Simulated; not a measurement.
# AlGaN₂: a line through a two-coordinate scan

How does the energy of AlGaN₂ (P3m1, No. 156; 8 atoms in the cell) vary with amplitude of mode 5 (182 cm⁻¹), at amplitude of mode 4 (176 cm⁻¹) = −0.023 Å?

Program: an electronic-structure code. Level of theory: DFT LDA, scalar-relativistic, plane waves, PAW. These are calculated values, not measurements.

6 further runs of the same task are left out: 6 set aside as unsound or not needed.

**1. The structure to begin with**

It takes space group P3m1 (No. 156, trigonal). The conventional cell has a = 3.119 Å, b = 3.119 Å, c = 5.053 Å, α = 90.00°, β = 90.00°, γ = 120.00°. Al (site symmetry 3m) has 4 N at 1.88 to 1.89 Å as nearest neighbours. Ga (site symmetry 3m) has 4 N at 1.92 to 1.94 Å as nearest neighbours. Around N (site symmetry 3m) lie 3 Al at 1.89 Å and 1 Ga at 1.94 Å. Around N (site symmetry 3m) lie 1 Al at 1.88 Å and 3 Ga at 1.92 Å.

Coordinates:

```
CELL_PARAMETERS angstrom
3.11910 0.00000 0.00000
-1.55955 2.70122 0.00000
0.00000 0.00000 5.05305
ATOMIC_POSITIONS crystal
Al 0.00000 0.00000 0.99947
Ga 0.66667 0.33333 0.49716
N 0.66667 0.33333 0.11291
N 0.00000 0.00000 0.62686
```

It goes back to an entry of the Materials Project, which need not be the stable form.

It is the result of an earlier relaxation at this level (volume 10.64 Å³/atom; gap on the mesh: 3.09 eV).

**2. What is varied**

The energy is mapped over two normal modes frozen in (zone-centre modes of the cell shown, which folds in the wave vector (0, 1/2, 1/2) of the primitive cell).

First coordinate, amplitude of mode 4 (176 cm⁻¹), largest displacement: 11 values from −0.117 Å. Second coordinate, amplitude of mode 5 (182 cm⁻¹), largest displacement: 11 values from −0.110 Å.

Nothing else is relaxed (the cell and all other modes fixed). Energies count from the relaxed high-symmetry cell. Points are written as (first, second).

The modes come from a phonon run on the reference cell, made beforehand.

Displacement patterns for an amplitude of 1 (Å):

```csv
atom,x1,y1,z1,x2,y2,z2
Al1,-0.039,0.000,0.000,0.000,0.374,0.067
Al2,0.039,0.000,0.000,0.000,-0.374,-0.067
Ga3,1.000,0.000,0.000,0.000,0.056,0.998
Ga4,-1.000,0.000,0.000,0.000,-0.056,-0.998
N5,0.047,0.000,0.000,0.000,-0.025,0.633
N6,-0.047,0.000,0.000,0.000,0.025,-0.633
N7,-0.706,0.000,0.000,0.000,0.362,-0.073
N8,0.706,0.000,0.000,0.000,-0.362,0.073
```

**3. Point (−0.023 Å, −0.110 Å)**

Contents of input.yaml:

```yaml
crystal:
  lattice:
    - [-3.1190998339, 0.0, 0.0]
    - [0.0, 5.4024393862, 0.0]
    - [1.5595499169, -2.7012196931, -5.053052909]
  atoms:
    - { symbol: Al, position: [0.0007032374, -0.0066268226, 0.0019910591] }
    - { symbol: Al, position: [0.4998248446, 0.5071549046, -0.0009348951] }
    - { symbol: Ga, position: [0.2697904162, 0.9278171008, 0.5245765035] }
    - { symbol: Ga, position: [0.7330510856, 0.4083577344, 0.4811065001] }
    - { symbol: "N", position: [0.4507890408, 0.1176199666, 0.9008738057] }
    - { symbol: "N", position: [0.9363014357, 0.6028038432, 0.8733071473] }
    - { symbol: "N", position: [0.1804858998, 0.1784194692, 0.3715614518] }
    - { symbol: "N", position: [0.6926540299, 0.6947204606, 0.3747184076] }
basis:
  ecutwfc: 520.0
kpoints:
  mp_grid: { grid: [8, 8, 8] }
hamiltonian:
  xc: lda
scf:
  occupations: { method: gaussian, width: 0.05 }
output:
  forces: true
  stress: true
  eigenvalues: true
  write_density: true
  write_potential: true
  elf: true
  volumetric_format: npy
```

Started as:

```console
$ dft run input.yaml --threads 2 --pin off --max-ram 4096MiB --backend cpu --events-out ev --progress --plain --runs-dir out
```

Output, shortened:

```text
Warning: RAYON_NUM_THREADS=2 ignored (pool sized by the plan → 2); use --threads N
[...]
Pseudopotentials: kind: paw
Pseudopotential: Al, paw, valence charge 3, recommended cutoff 420 eV (normal), Al.paw
Pseudopotential: Ga, paw, valence charge 13, recommended cutoff 420 eV (normal), Ga.paw
Pseudopotential: N, paw, valence charge 5, recommended cutoff 420 eV (normal), N.paw
Functional definition: SPW92
[...]
Crystal: 8 atoms, lattice volume = 85.148 Å³
Basis set: ecut = 520 eV, 2245 PW (Γ)
Bands: 34, of which v1, the nominal top of the filled ones, is band 26 counted from 1 (25 counted from 0)
Symmetry: 1 space group operations
Space group: P1 (ITA 1), of the structure as read, at distance tolerance 4.4e-5 Å
k-points: 260 of 512 (time reversal used)
[...]
SCF iter   1: F=—  HF=-9943.788630 eV  |F-HF|=—  |Δ(HF+E_count)|=         —  Δρ=1.17e-2  dr2=1.21e-1  ethr=1.77e-3  ⟨swp⟩=6.5  Hψ=39621  notcnv=0  defer=23
[...]
SCF iter   8: F=-9943.750769 eV  HF=-9943.750769 eV  |F-HF|=1.04e-9  |Δ(HF+E_count)|=   1.18e-7  Δρ=3.81e-6  dr2=7.82e-9  ethr=1.92e-10  ⟨swp⟩=8.7  Hψ=60244  notcnv=0
[...]
SCF converged after 8 iterations
Free energy (F): -9943.750769 eV
[...]
E sigma→0 (E₀):  -9943.750769 eV
Fermi energy:    10.095724 eV
[...]
--- Forces (eV/Å), atoms counted from 1 ---
  atom   1  Al    -0.00285314     0.12567267     0.01725680
  atom   2  Al     0.00260121    -0.13862819    -0.02919441
  atom   3  Ga     0.17346072     0.07242702     1.06201486
  atom   4  Ga    -0.19423918    -0.03243059    -0.80930721
  atom   5  N      0.00649015    -0.00223280     0.04904044
  atom   6  N      0.00170204     0.01046778    -0.18774501
  atom   7  N     -0.02237346     0.05640026    -0.06511782
  atom   8  N      0.03521067    -0.09167229    -0.03689461
[...]
--- Stress (GPa, compression-positive) ---
       -0.117875      -0.049133      -0.044834
       -0.049133      -0.313140      -0.038405
       -0.044834      -0.038406       0.005747
  P = ⅓ Tr σ = -0.1418 GPa (-1.418 kbar)
--- Band table (eV; the first three rows and the last of 260) ---
[...]
```

Wall time 20 s (2 threads of AMD EPYC 9R45 (Zen 5), shared host); peak memory 0.96 GiB.

Density in a lattice plane of the grid's cell (edges 5.40 and 5.94 Å, at 0.693 of the third edge), which holds Ga and N.

Ten even steps from '0' (0.05 e/Å³) to '9' (31.36 e/Å³):
```
0000000000000000000000
0000000000000000000000
0000000000000000000000
0000000000000000000000
0000000000000000000000
0000000000000000000000
0000000000000000000000
0000000000000000000000
0000000002210000000000
0000000049710000000000
0000000279300000000000
0000000121000001100000
0000000000000011100000
0000000000000000000000
0000000000000000000000
0000000000000000000000
0000000000000000000000
0000000000000000000000
0000000000000000000000
0000000000000000000000
```
Columns run along the first of these edges and rows up along the second, over one cell in 22 and 20 even steps from the bottom left corner. Atoms in the plane (fractional): Ga at (0.41, 0.48), N at (0.69, 0.37).

ELF in the same plane.

Ten even steps from ' ' (0.02) to '@' (0.88):
```
@@@@@@@@@@%%##**--..::**%%@@@@%%##++--..::**
@@@@@@@@%%##++--..--##@@@@@@@@%%##++--..--##
%%%%%%##**++::..::++%%@@@@@@%%%%**==::..==##
******++--::    --**%%@@%%%%%%##++::....--++
------::..    ..--++##%%%%##**++::..  ..::--
......        ..::==++****++==::        ....
....          ..::::::::::::....    ........
....        ....::......::::....::------::::
..        ..::::..      ..::--++**####**==::
..      ....::..        ..--##%%%%%%%%%%**--
        ..::..        ..--##%%##**##%%%%**::
      ....::..      ..::**@@**....**%%##==..
      ....::::....::::++%%%%==..==##%%**::  
      ......::::::::==##%%%%####%%%%##--    
      ............::==##@@@@@@@@@@##==..    
                  ..--##%%@@@@@@##==..      
    ................::++**##**==::..        
..::--====++==--::..................        
--++##%%%%####**==..      ..--==----::......
##@@@@@@@@%%%%##++..    --**%%##**++--....--
```
Columns run along the first of these edges and rows up along the second, over one cell in 22 and 20 even steps from the bottom left corner. Atoms in the plane (fractional): Ga at (0.41, 0.48), N at (0.69, 0.37).

Both are smooth fields of the valence electrons: close to the nuclei they are not physical.

Maxima of ELF outside the ion cores: 0.90 on the N–Al line, 0.7 Å from N; 0.85 on the N–Ga line, 0.6 Å from N; 0.83 in the shell around N, 0.6 Å from N.

Energy on the map's scale: 124 meV.

**4. Grid point (−0.023 Å, −0.088 Å)**

Contents of input.yaml:

```yaml
crystal:
  lattice:
    - [-3.1190998339, 0.0, 0.0]
    - [0.0, 5.4024393862, 0.0]
    - [1.5595499169, -2.7012196931, -5.053052909]
  atoms:
    - { symbol: Al, position: [0.0005569397, -0.0052486499, 0.0016984637] }
    - { symbol: Al, position: [0.4999711423, 0.5057767319, -0.0006422997] }
    - { symbol: Ga, position: [0.2676169161, 0.9258711641, 0.5202295031] }
    - { symbol: Ga, position: [0.7352245857, 0.4103036711, 0.4854535005] }
    - { symbol: "N", position: [0.4494107079, 0.1161383542, 0.8981171399] }
    - { symbol: "N", position: [0.9376797686, 0.6042854556, 0.8760638131] }
    - { symbol: "N", position: [0.1806437476, 0.1800495684, 0.3718771473] }
    - { symbol: "N", position: [0.6924961821, 0.6930903614, 0.3744027121] }
basis:
  ecutwfc: 520.0
kpoints:
  mp_grid: { grid: [8, 8, 8] }
hamiltonian:
  xc: lda
scf:
  occupations: { method: gaussian, width: 0.05 }
output:
  forces: true
  stress: true
  eigenvalues: true
```

Started as:

```console
$ dft run input.yaml --threads 2 --pin off --max-ram 4096MiB --backend cpu --events-out ev --progress --plain --runs-dir out
```

Output, shortened:

```text
Warning: RAYON_NUM_THREADS=2 ignored (pool sized by the plan → 2); use --threads N
[...]
Pseudopotentials: kind: paw
Pseudopotential: Al, paw, valence charge 3, recommended cutoff 420 eV (normal), Al.paw
Pseudopotential: Ga, paw, valence charge 13, recommended cutoff 420 eV (normal), Ga.paw
Pseudopotential: N, paw, valence charge 5, recommended cutoff 420 eV (normal), N.paw
Functional definition: SPW92
[...]
Crystal: 8 atoms, lattice volume = 85.148 Å³
Basis set: ecut = 520 eV, 2245 PW (Γ)
Bands: 34, of which v1, the nominal top of the filled ones, is band 26 counted from 1 (25 counted from 0)
Symmetry: 1 space group operations
Space group: P1 (ITA 1), of the structure as read, at distance tolerance 4.4e-5 Å
k-points: 260 of 512 (time reversal used)
[...]
SCF iter   8: F=-9943.793927 eV  HF=-9943.793927 eV  |F-HF|=8.46e-10  |Δ(HF+E_count)|=   1.24e-7  Δρ=3.85e-6  dr2=7.85e-9  ethr=1.92e-10  ⟨swp⟩=4.7  Hψ=33542  notcnv=0
[...]
SCF converged after 8 iterations
Free energy (F): -9943.793927 eV
[...]
E sigma→0 (E₀):  -9943.793927 eV
Fermi energy:    10.094130 eV
[...]
--- Forces (eV/Å), atoms counted from 1 ---
  atom   1  Al    -0.00282907     0.10226301     0.01576695
  atom   2  Al     0.00263208    -0.11079183    -0.02185322
  atom   3  Ga     0.17652451     0.05639085     0.82813453
  atom   4  Ga    -0.19314370    -0.02738171    -0.66521319
  atom   5  N      0.00538575    -0.00210213     0.05016112
  atom   6  N      0.00112064     0.00754754    -0.13981189
  atom   7  N     -0.02286127     0.04461925    -0.04475280
  atom   8  N      0.03317004    -0.07054078    -0.02237950
[...]
--- Stress (GPa, compression-positive) ---
       -0.083846      -0.039625      -0.036119
       -0.039625      -0.206526      -0.028556
       -0.036119      -0.028557       0.005152
  P = ⅓ Tr σ = -0.0951 GPa (-0.951 kbar)
--- Band table (eV; the first three rows and the last of 260) ---
[...]
```

Wall time 15 s (2 threads of AMD EPYC 9R45 (Zen 5), shared host); peak memory 0.96 GiB.

On the map this point reads 81 meV.

**5. Grid point (−0.023 Å, −0.066 Å)**

Contents of input.yaml:

```yaml
crystal:
  lattice:
    - [-3.1190998339, 0.0, 0.0]
    - [0.0, 5.4024393862, 0.0]
    - [1.5595499169, -2.7012196931, -5.053052909]
  atoms:
    - { symbol: Al, position: [0.000410642, -0.0038704772, 0.0014058682] }
    - { symbol: Al, position: [0.50011744, 0.5043985592, -0.0003497042] }
    - { symbol: Ga, position: [0.2654434159, 0.9239252275, 0.5158825028] }
    - { symbol: Ga, position: [0.7373980859, 0.4122496077, 0.4898005008] }
    - { symbol: "N", position: [0.448032375, 0.1146567419, 0.895360474] }
    - { symbol: "N", position: [0.9390581015, 0.6057670679, 0.878820479] }
    - { symbol: "N", position: [0.1808015954, 0.1816796675, 0.3721928429] }
    - { symbol: "N", position: [0.6923383343, 0.6914602623, 0.3740870165] }
basis:
  ecutwfc: 520.0
kpoints:
  mp_grid: { grid: [8, 8, 8] }
hamiltonian:
  xc: lda
scf:
  occupations: { method: gaussian, width: 0.05 }
output:
  forces: true
  stress: true
  eigenvalues: true
```

Started as:

```console
$ dft run input.yaml --threads 2 --pin off --max-ram 4096MiB --backend cpu --events-out ev --progress --plain --runs-dir out
```

Output, shortened:

```text
Warning: RAYON_NUM_THREADS=2 ignored (pool sized by the plan → 2); use --threads N
[...]
Pseudopotentials: kind: paw
Pseudopotential: Al, paw, valence charge 3, recommended cutoff 420 eV (normal), Al.paw
Pseudopotential: Ga, paw, valence charge 13, recommended cutoff 420 eV (normal), Ga.paw
Pseudopotential: N, paw, valence charge 5, recommended cutoff 420 eV (normal), N.paw
Functional definition: SPW92
[...]
Crystal: 8 atoms, lattice volume = 85.148 Å³
Basis set: ecut = 520 eV, 2245 PW (Γ)
Bands: 34, of which v1, the nominal top of the filled ones, is band 26 counted from 1 (25 counted from 0)
Symmetry: 1 space group operations
Space group: P1 (ITA 1), of the structure as read, at distance tolerance 4.4e-5 Å
k-points: 260 of 512 (time reversal used)
[...]
SCF iter   8: F=-9943.827426 eV  HF=-9943.827426 eV  |F-HF|=6.95e-10  |Δ(HF+E_count)|=   1.26e-7  Δρ=3.87e-6  dr2=7.82e-9  ethr=1.92e-10  ⟨swp⟩=4.7  Hψ=33571  notcnv=0
[...]
SCF converged after 8 iterations
Free energy (F): -9943.827426 eV
[...]
E sigma→0 (E₀):  -9943.827426 eV
Fermi energy:    10.092959 eV
[...]
--- Forces (eV/Å), atoms counted from 1 ---
  atom   1  Al    -0.00280610     0.07781781     0.01347788
  atom   2  Al     0.00266090    -0.08291539    -0.01500681
  atom   3  Ga     0.17937363     0.04156117     0.60534244
  atom   4  Ga    -0.19183603    -0.02120251    -0.51248850
  atom   5  N      0.00435642    -0.00181615     0.04562459
  atom   6  N      0.00049569     0.00511824    -0.09716890
  atom   7  N     -0.02352837     0.03293620    -0.02819446
  atom   8  N      0.03128283    -0.05149549    -0.01153447
[...]
--- Stress (GPa, compression-positive) ---
       -0.056479      -0.029907      -0.027236
       -0.029907      -0.122028      -0.020639
       -0.027236      -0.020641       0.004588
  P = ⅓ Tr σ = -0.0580 GPa (-0.580 kbar)
--- Band table (eV; the first three rows and the last of 260) ---
[...]
```

Wall time 14 s (2 threads of AMD EPYC 9R45 (Zen 5), shared host); peak memory 0.96 GiB.

Energy on the map's scale: 48 meV.

**6. Point (−0.023 Å, −0.044 Å)**

Contents of input.yaml:

```yaml
crystal:
  lattice:
    - [-3.1190998339, 0.0, 0.0]
    - [0.0, 5.4024393862, 0.0]
    - [1.5595499169, -2.7012196931, -5.053052909]
  atoms:
    - { symbol: Al, position: [0.0002643443, -0.0024923045, 0.0011132728] }
    - { symbol: Al, position: [0.5002637377, 0.5030203865, -5.71088e-05] }
    - { symbol: Ga, position: [0.2632699157, 0.9219792909, 0.5115355025] }
    - { symbol: Ga, position: [0.7395715861, 0.4141955443, 0.4941475011] }
    - { symbol: "N", position: [0.4466540421, 0.1131751296, 0.8926038082] }
    - { symbol: "N", position: [0.9404364344, 0.6072486802, 0.8815771448] }
    - { symbol: "N", position: [0.1809594432, 0.1833097666, 0.3725085385] }
    - { symbol: "N", position: [0.6921804865, 0.6898301632, 0.3737713209] }
basis:
  ecutwfc: 520.0
kpoints:
  mp_grid: { grid: [8, 8, 8] }
hamiltonian:
  xc: lda
scf:
  occupations: { method: gaussian, width: 0.05 }
output:
  forces: true
  stress: true
  eigenvalues: true
```

Started as:

```console
$ dft run input.yaml --threads 2 --pin off --max-ram 4096MiB --backend cpu --events-out ev --progress --plain --runs-dir out
```

Output, shortened:

```text
[...]
SCF converged after 8 iterations
Free energy (F): -9943.851318 eV
[...]
E sigma→0 (E₀):  -9943.851318 eV
Fermi energy:    10.092481 eV
[...]
--- Forces (eV/Å), atoms counted from 1 ---
  atom   1  Al    -0.00278366     0.05247566     0.01042473
  atom   2  Al     0.00268786    -0.05512856    -0.00869415
  atom   3  Ga     0.18200451     0.02796710     0.39342841
  atom   4  Ga    -0.19031186    -0.01384416    -0.35074822
  atom   5  N      0.00339739    -0.00134590     0.03549581
  atom   6  N     -0.00017584     0.00313100    -0.05984770
  atom   7  N     -0.02437619     0.02105386    -0.01552802
  atom   8  N      0.02955673    -0.03430600    -0.00447823
[...]
--- Stress (GPa, compression-positive) ---
       -0.036436      -0.020028      -0.018227
       -0.020028      -0.060815      -0.014845
       -0.018227      -0.014847       0.004135
  P = ⅓ Tr σ = -0.0310 GPa (-0.310 kbar)
--- Band table (eV; the first three rows and the last of 260) ---
[...]
```

It took 15 s on 2 threads of AMD EPYC 9R45 (Zen 5), shared host; peak memory 0.96 GiB.

On the map this point reads 24 meV.

**7. Changing settings: xc_grid 1, preconditioner local_kerker**

Changes to input.yaml since step 6:

```diff
@@ -16,2 +16,3 @@
   ecutwfc: 520.0
+  xc_grid: 1
 kpoints:
@@ -22,5 +23,6 @@
   occupations: { method: gaussian, width: 0.05 }
+  mixing: { preconditioner: local_kerker }
 output:
   forces: true
+  eigenvalues: true
   stress: true
-  eigenvalues: true
```

Started as:

```console
$ dft run input.yaml --threads 2 --pin off --max-ram 4096MiB --backend cpu --events-out ev --progress --plain --runs-dir out
```

Output, shortened:

```text
Warning: RAYON_NUM_THREADS=2 ignored (pool sized by the plan → 2); use --threads N
[...]
Pseudopotentials: kind: paw
Pseudopotential: Al, paw, valence charge 3, recommended cutoff 420 eV (normal), Al.paw
Pseudopotential: Ga, paw, valence charge 13, recommended cutoff 420 eV (normal), Ga.paw
Pseudopotential: N, paw, valence charge 5, recommended cutoff 420 eV (normal), N.paw
Functional definition: SPW92
[...]
Crystal: 8 atoms, lattice volume = 85.148 Å³
Basis set: ecut = 520 eV, 2245 PW (Γ)
Bands: 34, of which v1, the nominal top of the filled ones, is band 26 counted from 1 (25 counted from 0)
Symmetry: 1 space group operations
Space group: P1 (ITA 1), of the structure as read, at distance tolerance 4.4e-5 Å
k-points: 260 of 512 (time reversal used)
[...]
SCF iter   7: F=-9943.851318 eV  HF=-9943.851318 eV  |F-HF|=6.55e-8  |Δ(HF+E_count)|=   2.84e-7  Δρ=1.01e-5  dr2=8.01e-8  ethr=1.92e-10  ⟨swp⟩=9.9  Hψ=39995  notcnv=0
[...]
SCF converged after 7 iterations
Free energy (F): -9943.851318 eV
[...]
E sigma→0 (E₀):  -9943.851318 eV
Fermi energy:    10.092479 eV
[...]
--- Forces (eV/Å), atoms counted from 1 ---
  atom   1  Al    -0.00278505     0.05232372     0.01048305
  atom   2  Al     0.00268591    -0.05498052    -0.00872946
  atom   3  Ga     0.18199869     0.02789017     0.39347890
  atom   4  Ga    -0.19031501    -0.01375876    -0.35079680
  atom   5  N      0.00339764    -0.00137248     0.03546654
  atom   6  N     -0.00017540     0.00315918    -0.05986861
  atom   7  N     -0.02437261     0.02106270    -0.01548767
  atom   8  N      0.02956065    -0.03432280    -0.00445081
[...]
--- Stress (GPa, compression-positive) ---
       -0.036635      -0.020026      -0.018227
       -0.020026      -0.061012      -0.014829
       -0.018227      -0.014830       0.003791
  P = ⅓ Tr σ = -0.0313 GPa (-0.313 kbar)
--- Band table (eV; the first three rows and the last of 260) ---
[...]
```

Run time: 13 s. Hardware: 2 threads of AMD EPYC 9R45 (Zen 5), shared host; peak memory 0.95 GiB.

```csv
run,ending,energy change,pressure (GPa),gap (eV),force (eV/Å),cycles,time
step 6,converged,0,0.0,3.08,0.43,8,15 s
variant,converged,0.0 meV/atom,0.0,3.08,0.43,7,13 s
```

The changed mixing doesn't alter the result here (within 0.5 meV/atom). Cost: 7 SCF cycles against 8.

(Part 1 of 2 ends here.)
